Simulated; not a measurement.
# TiO2: scans of the energy surface, part 3 of 3

The task, for TiO2: break the symmetry and see whether a relaxation comes back.

DFT r2SCAN, scalar-relativistic, plane waves, PAW. The steps go on from the part before.

## 6. Breaking the symmetry

All atoms moved at random, sigma 0.15 Å a component. Displacements in the unstrained cell, with the mean shift removed:

```tsv
atom	ux (Å)	uy (Å)	uz (Å)
Ti1	-0.132	-0.065	0.137
Ti2	-0.147	-0.132	-0.067
O3	0.344	0.046	0.112
O4	-0.050	-0.018	0.018
O5	0.007	-0.069	-0.243
O6	-0.023	0.239	0.042
```

## 7. The disturbed cell, one point

The input, input.yaml:

```yaml
crystal:
  lattice:
    - [2.6711600391, -2.6712510898, -0.0201684192]
    - [2.6711600391, 2.6712510898, -0.0201684192]
    - [-2.6353413721, 0.0, 4.8120473848]
  atoms:
    - { symbol: Ti, position: [0.1264801815, 0.8522149152, 0.2783621963] }
    - { symbol: Ti, position: [0.8652357527, 0.0657683976, 0.7358512485] }
    - { symbol: O, position: [0.399999268, 0.1671072571, 0.6885234095] }
    - { symbol: O, position: [0.6635437278, 0.9067088175, 0.3391747163] }
    - { symbol: O, position: [0.9071250266, 0.6311001015, 0.784804377] }
    - { symbol: O, position: [0.0376160434, 0.377100511, 0.1732840524] }
basis:
  ecutwfc: 500
kpoints:
  mp_grid: { grid: [6, 6, 6] }
hamiltonian:
  xc: r2scan
scf:
  occupations: { method: gaussian, width: 0.05 }
output:
  forces: true
  stress: true
  eigenvalues: true
```

Command:

```
> dft run input.yaml --threads 1 --pin off --max-ram 2560MiB --backend cpu --events-out ev --progress --plain --runs-dir out
```

Log, cut to the lines that bear on the results:

```text
Warning: RAYON_NUM_THREADS=1 ignored (pool sized by the plan → 1); use --threads N
[...]
Pseudopotentials: kind: paw
Pseudopotential: Ti, paw, valence charge 12, recommended cutoff 500 eV (meta_gga), Ti.paw
Pseudopotential: O, paw, valence charge 6, recommended cutoff 500 eV (meta_gga), O.paw
Functional definition: r2SCAN
[...]
Crystal: 6 atoms, lattice volume = 68.387 Å³
[...]
  atom   3  O     -4.23804728     1.92832340    -1.28647678
  atom   4  O      0.50625825    -0.26368199    -0.43734000
  atom   5  O      1.03673947     0.06206135     1.75936752
  atom   6  O     -2.00875964    -3.04419100    -0.52037885
[...]
--- Stress (GPa, compression-positive) ---
       11.414690      -2.070913      -4.698270
       -2.070920      15.228037       3.022713
       -4.698269       3.022711      -0.025827
  P = ⅓ Tr σ = 8.8723 GPa (88.723 kbar)
--- Band table (eV; the first three rows and the last of 112) ---
[...]
```

Wall time 34 s (1 thread of Intel Xeon Platinum 8488C (Sapphire Rapids), shared host); peak memory 0.66 GiB.

## 8. Relaxation of the disturbed structure

input.yaml: that of step 7 with these lines changed.

```diff
@@ -24 +24,5 @@
   eigenvalues: true
+relax:
+  adjacent_minimum: "off"
+  f_tol: 0.01
+  max_steps: 80
```

Command:

```
> dft run input.yaml --threads 1 --pin off --max-ram 2560MiB --backend cpu --events-out ev --progress --plain --runs-dir out
```

Log, cut to the lines that bear on the results:

```text
Warning: output.stress: scf.convergence.dr2_threshold = 1e-7 eV (the SCF's general default) is looser than the 6e-10 eV advised for a printed stress (1e-10 eV for each atom of the cell: 6). What an SCF threshold leaves in a stress goes as its square root, and in the free energy as the [...]
Warning: RAYON_NUM_THREADS=1 ignored (pool sized by the plan → 1); use --threads N
[...]
Pseudopotentials: kind: paw
Pseudopotential: Ti, paw, valence charge 12, recommended cutoff 500 eV (meta_gga), Ti.paw
Pseudopotential: O, paw, valence charge 6, recommended cutoff 500 eV (meta_gga), O.paw
[...]
--- Relaxed structure (6 steps of the walk, 6 accepted, 0 SCFs on fresh bases) ---
  F+E_penalty+E_count = -7292.66333397 eV   max|allowed force component| = 7.764e-4 eV/Å
  atoms:
    - { symbol: Ti, position: [0.12497489449413858, 0.8750547278013822, 0.2499983375628647] }
    - { symbol: Ti, position: [0.8750132739998979, 0.1249555301819647, 0.7499988833887818] }
    - { symbol: O, position: [0.33228788851416785, 0.08222737056032381, 0.6645396836464232] }
    - { symbol: O, position: [0.6677197031903913, 0.9177698457140012, 0.335461896577498] }
    - { symbol: O, position: [0.9177722175629516, 0.6677039920024977, 0.8354623817446634] }
    - { symbol: O, position: [0.08223202223845238, 0.3322885336398299, 0.16453881707976853] }
```

Run time: 3.3 min. Hardware: 1 thread of Intel Xeon Platinum 8488C (Sapphire Rapids), shared host; peak memory 0.7 GiB.

The steps of the relaxation:

```csv
step,energy from step 1 (eV/cell),largest force component (eV/Å)
1,0.0000,4.2381
2,-1.1633,1.8222
3,-1.7458,0.2245
4,-1.7522,0.0100
5,-1.7522,0.0103
6,-1.7522,0.0008
```

Step 1 is the start.

## 9. Results

What follows sums up all 3 parts. Changes of volume or cell count from the first structure of part 1.

```
                                                                           quantity                                            value
                    cost of the disturbance (symmetry broken, then relaxed, step 3)                                    43.2 meV/atom
  end of the relaxation, from the reference (symmetry broken, then relaxed, step 3)                                    +0.0 meV/atom
                          final space group (symmetry broken, then relaxed, step 3)  I4_1/amd (tolerance 0.05 Å; reference I4_1/amd)
                              volume change (symmetry broken, then relaxed, step 3)                                          +0.01 %
                  cost of the disturbance (test of stability by relaxation, step 6)                                   292.0 meV/atom
end of the relaxation, from the reference (test of stability by relaxation, step 6)                                    +0.0 meV/atom
                        final space group (test of stability by relaxation, step 6)  I4_1/amd (tolerance 0.05 Å; reference I4_1/amd)
```

What this shows: Symmetry broken, then relaxed, step 3: the relaxation returns to the undisturbed structure, within 1.5 meV/atom: a sign of a true local minimum against this disturbance. Test of stability by relaxation, step 6: the relaxation returns to the undisturbed structure, within 1.5 meV/atom: a sign of a true local minimum against this disturbance.
